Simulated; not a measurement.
# H in 1s1: an all-electron calculation

Aim: the levels, the sizes of the orbitals and the parts of the energy of neutral hydrogen.

The numbers are computed with a radial shooting solver on a logarithmic mesh, Libxc functionals (scalar-relativistic Kohn-Sham, PBEsol, spin-polarised, spherical densities, point nucleus; open shells are filled with parallel spins first), except any that are marked as measured or tabulated.

**1. What is computed**

```
element       : hydrogen (Z = 1)
charge        : 0
electrons     : 1
configuration : 1s1
```

Outer shells as boxes (Hund's rule):

H
```
1s [↑ ]
```

In the logs a row gives level, spin channel, occupation and eigenvalue; Etot, Ekin, Encl (electron-nucleus), Eh (Hartree) and Exc are energies, all in hartree; err is the last residual, it the number of iterations.

**2. The calculation**

The run's settings:

```text
Z 1
configuration 1s1
relativity scalar-relativistic
functional pbe_sol,pbe_sol
spin polarised
nucleus point
c 137.035999084
```

Command:

```bash
> python run_ks.py task.json out
```

All runs below come from this command, one after another.

What it wrote:

```text
1s      1   1.0000          -0.27162866
Etot -0.48872190741176313
Ekin 0.48211811425840023
Encl -0.9815053050031998
Eh 0.3034591997557764
Exc -0.29279391642274
err 1.042072872888365e-10
it 13
```

It took 0.06 s on 1 thread of Arm Neoverse N1, shared host; peak memory 0.24 GiB.

Residual by iteration: 2.4e-01, 1.6e-01, 1.8e-03, 1.3e-03, 3.7e-05, 1.3e-06, 3.0e-07, 1.5e-08, 7.8e-09, 4.0e-09, 2.1e-09, 1.0e-10, 1.0e-10.

**3. Orbitals and density**

From the orbitals of this run (lengths in bohr):

```tsv
level	occupation	energy (eV)	<r>	outermost maximum (interpolated)	90 % within	nodes
1s up	1	-7.391	1.557	1.00	2.80	0
```

Radial density 4πr²ρ:

```tsv
r (bohr)	4πr²ρ (e/bohr)
0.0502	0.009027
0.0633	0.01398
0.0793	0.02119
0.0999	0.03231
0.125	0.04806
0.158	0.07152
0.199	0.1046
0.249	0.1479
0.314	0.2060
0.396	0.2772
0.495	0.3544
0.624	0.4336
0.781	0.4944
0.985	0.5221
1.24	0.4976
1.55	0.4211
1.96	0.3035
2.47	0.1804
3.09	0.08779
3.90	0.03192
4.88	0.008748
6.15	0.001499
```

Electron localisation function: r (bohr), ELF and a bar.

```
   0.0502  1.00 ##############################
   0.0633  1.00 ##############################
   0.0793  1.00 ##############################
   0.0999  1.00 ##############################
    0.125  1.00 ##############################
    0.158  1.00 ##############################
    0.199  1.00 ##############################
    0.249  1.00 ##############################
    0.314  1.00 ##############################
    0.396  1.00 ##############################
    0.495  1.00 ##############################
    0.624  1.00 ##############################
    0.781  1.00 ##############################
    0.985  1.00 ##############################
     1.24  1.00 ##############################
     1.55  1.00 ##############################
     1.96  1.00 ##############################
     2.47  1.00 ##############################
     3.09  1.00 ##############################
     3.90  1.00 ##############################
     4.88  1.00 ##############################
     6.15  1.00 ##############################
```

Radial Coulomb (F) and exchange (G) integrals, eV:

```tsv
integral	shells	value
F0	1s, 1s	16.515
```

X-ray form factor f at sin θ/λ (1/Å): 0.05: 0.94, 0.15: 0.62, 0.25: 0.34, 0.4: 0.13, 0.6: 0.04, 1: 0.01, 1.5: 0.00.

**4. Summary of results**

| quantity | value |
| --- | --- |
| total energy | -0.48872 hartree |
| exchange-correlation share of it | 59.91 % |
| −T/E | 0.9865 |
| highest occupied level | 1s up, -7.391 eV |
| most extended occupied level | 1s up, <r> = 1.56 bohr |
| radius at density 0.001 e/bohr³ | 2.92 bohr |
| maxima of the radial density | 1 |
| ionisation energy, NIST | 13.598 (theory) eV |

1 principal shells are occupied and 1 maxima appear in the radial density. The top level binds by 7.391 eV, 54 % of the NIST ionisation energy of 13.598 eV; the potential of a semilocal functional falls off too fast, so its top eigenvalue is too shallow. 
